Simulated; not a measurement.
RuRh under changes of volume

One of the cells (13.663 Å³/atom); the others are scaled copies at fixed shape and fractional positions:

```
Rh Ru
1.0
     2.70942    0.00000    0.00000
    -1.35471    2.34642    0.00000
     0.00000    0.00000    4.29837
Rh Ru
1 1
Direct
  0.66667 0.33333 0.00000
  0.00000 0.00000 0.50000
```

The cell comes from a database or a generator and needn't be the stable form of this composition.

* Program: an electronic-structure code
* Functional: PBEsol
* Potentials or basis: built-in PAW
* Cutoff: 420 eV (not typed: the program's choice for these potentials)
* k mesh: 11 × 11 × 6
* Occupations: fermi-dirac, width 0.05 eV
* Spin: no spin polarisation

| volume (Å³/atom) | energy over the lowest point (meV/atom) | pressure (GPa) |
| --- | --- | --- |
| 12.843 | 25.55 | 15.4 |
| 13.117 | 6.40 | 7.4 |
| 13.390 | 0.00 | 0.4 |
| 13.663 | ? | ? |
| 13.937 | 19.86 | -11.4 |
| 14.210 | 43.65 | -16.3 |
| 14.483 | 75.26 | -20.6 |

Question: What does the run at 13.663 Å³/atom give?

Answer: Energy over the lowest point 4.92 meV/atom; pressure -5.9 GPa.

Worked out: A Birch-Murnaghan fit of order 3 (a polynomial in V^(-2/3)) to the other rows has its minimum at 13.40 Å³/atom with B0 = V·E''(V) = 322 GPa and B' = 4.9 at fixed shape and positions, which overstates the stiffness. It gives 4.91 meV/atom at 13.663 Å³/atom, against the run's 4.92, and -dE/dV = -5.9 GPa, against -5.9.

Energies are extrapolated to zero smearing.

Caveats: the PAW data sets come from PBE, with cores solved anew for the run's functional, which leaves a small shift of forces and pressure.

Timing: 7 timed runs behind this (PBEsol single point; inputs of 2 atoms) needed 1.9 to 2.9 s of wall time each (median 2 s), on one thread of Intel Xeon at 2.3 GHz. Launch command: `dft run input.yaml --threads 1 --pin off --max-ram 3584MiB --backend cpu --events-out ev --progress --plain --runs-dir out`. The hosts were shared, so the times are rough. The program was a development build.
